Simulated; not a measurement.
# Molecular dynamics of Rb3HSe2O8

The input (input.yaml):

```yaml
accuracy: low
crystal:
  lattice:
    - [5.351888, -3.181769, 0.0]
    - [5.351888, 3.181769, 0.0]
    - [-3.091345, 0.0, 7.946446]
  atoms:
    - { symbol: Rb, position: [0.0, 0.0, 0.0] }
    - { symbol: Rb, position: [0.79987, 0.79987, 0.392024] }
    - { symbol: Rb, position: [0.20013, 0.20013, 0.607976] }
    - { symbol: H, position: [0.5, 0.5, 0.0] }
    - { symbol: Se, position: [0.577169, 0.577169, 0.764967] }
    - { symbol: Se, position: [0.422831, 0.422831, 0.235033] }
    - { symbol: O, position: [0.275842, 0.275842, 0.267143] }
    - { symbol: O, position: [0.735607, 0.291787, 0.308736] }
    - { symbol: O, position: [0.291787, 0.735607, 0.308736] }
    - { symbol: O, position: [0.724158, 0.724158, 0.732857] }
    - { symbol: O, position: [0.264393, 0.708213, 0.691264] }
    - { symbol: O, position: [0.708213, 0.264393, 0.691264] }
    - { symbol: O, position: [0.612364, 0.612364, 0.985058] }
    - { symbol: O, position: [0.387636, 0.387636, 0.014942] }
basis:
  ecutwfc: 420.0
kpoints:
  mp_grid: { grid: [2, 2, 2] }
hamiltonian:
  xc: pbesol
scf:
  occupations: { method: fermi_dirac, width: 0.05 }
  lower_state_search: "off"
md:
  timestep: 0.5
  n_steps: 110
  ensemble: nvt_langevin
  temperature: 500.0
  initial_velocities: maxwell_boltzmann
  seed: 606684
  friction: 0.01
```

Command:

```bash
$ dft run input.yaml --threads 1 --pin off --max-ram 3072MiB --backend cpu --events-out ev --progress --plain --runs-dir out
```

It starts from an unrelaxed structure (largest force component 1.63 eV/Å).

Output, in part (step lines):

```
md step     0: t =     0.00 fs  T =   464.3 K  F+E_penalty+E_count = -24999.24755104 eV  E_kin = 0.840190 eV  (9 SCF iters)
md step     1: t =     0.50 fs  T =   481.7 K  F+E_penalty+E_count = -24999.25225974 eV  E_kin = 0.871639 eV  (8 SCF iters)
md step     2: t =     1.00 fs  T =   468.7 K  F+E_penalty+E_count = -24999.25716033 eV  E_kin = 0.848224 eV  (8 SCF iters)
md step     3: t =     1.50 fs  T =   458.0 K  F+E_penalty+E_count = -24999.26310513 eV  E_kin = 0.828729 eV  (8 SCF iters)
md step     4: t =     2.00 fs  T =   449.4 K  F+E_penalty+E_count = -24999.27107304 eV  E_kin = 0.813239 eV  (8 SCF iters)
md step     5: t =     2.50 fs  T =   437.0 K  F+E_penalty+E_count = -24999.27976787 eV  E_kin = 0.790798 eV  (4 SCF iters)
md step     6: t =     3.00 fs  T =   431.8 K  F+E_penalty+E_count = -24999.28844454 eV  E_kin = 0.781398 eV  (5 SCF iters)
md step     7: t =     3.50 fs  T =   410.4 K  F+E_penalty+E_count = -24999.29764037 eV  E_kin = 0.742759 eV  (5 SCF iters)
[... lines left out ...]
md step   109: t =    54.50 fs  T =   256.1 K  F+E_penalty+E_count = -24999.08575245 eV  E_kin = 0.463383 eV  (5 SCF iters)
md step   110: t =    55.00 fs  T =   258.7 K  F+E_penalty+E_count = -24999.07118957 eV  E_kin = 0.468237 eV  (8 SCF iters)
```

The steps, from the saved trajectory:

```
time (fs)  T (K)  potential energy less start (eV)
      0.0    464                             0.000
      1.5    458                            -0.016
      3.0    432                            -0.041
      4.5    433                            -0.067
      6.0    474                            -0.086
      7.5    449                            -0.100
      9.0    452                            -0.103
     10.5    441                            -0.096
     12.0    422                            -0.074
     13.5    405                            -0.046
     15.0    380                            -0.010
     16.5    358                             0.027
     18.0    346                             0.047
     19.5    321                             0.050
     21.0    321                             0.039
     22.5    320                             0.018
     24.0    306                            -0.002
     25.5    325                            -0.025
     27.0    373                            -0.043
     28.5    385                            -0.057
     30.0    369                            -0.052
     31.5    328                            -0.026
     33.0    303                             0.002
     34.5    274                             0.032
     36.0    258                             0.053
     37.5    228                             0.069
     39.0    227                             0.083
     40.5    209                             0.085
     42.0    203                             0.071
     43.5    241                             0.031
     45.0    283                            -0.028
     46.5    329                            -0.080
     48.0    369                            -0.102
     49.5    391                            -0.075
     51.0    334                            -0.008
     52.5    300                             0.075
     54.0    273                             0.143
```

All steps were run. The mean temperature of the second half is 41 % below the set value. A run of 0.055 ps of so small a system gives no equilibrium averages. Limits of this set-up: coarse k mesh, low accuracy level.

Mean squared displacements from the first frame to the last, about the centre of mass: Rb 0.03 Å², H 0.05 Å², Se 0.01 Å², O 0.04 Å².

Last frame:

```xyz
14
Lattice="5.3519 -3.1818 0.0000 5.3519 3.1818 0.0000 -3.0913 0.0000 7.9464" Properties=species:S:1:pos:R:3
Rb 0.045 0.199 -0.114
Rb 7.184 -0.007 3.143
Rb 0.371 0.110 4.781
H 5.143 -0.047 0.031
Se 3.754 -0.021 6.153
Se 3.850 0.012 1.796
O 2.249 0.028 1.974
O 4.523 -1.288 2.442
O 4.468 1.388 2.308
O 5.342 0.053 5.777
O 2.935 1.274 5.701
O 3.018 -1.340 5.511
O 3.507 -0.201 7.846
O 4.089 -0.271 0.064
```

The run took 10 min on 1 thread of Arm Neoverse V1, with other jobs on the host, peak memory 0.61 GiB.
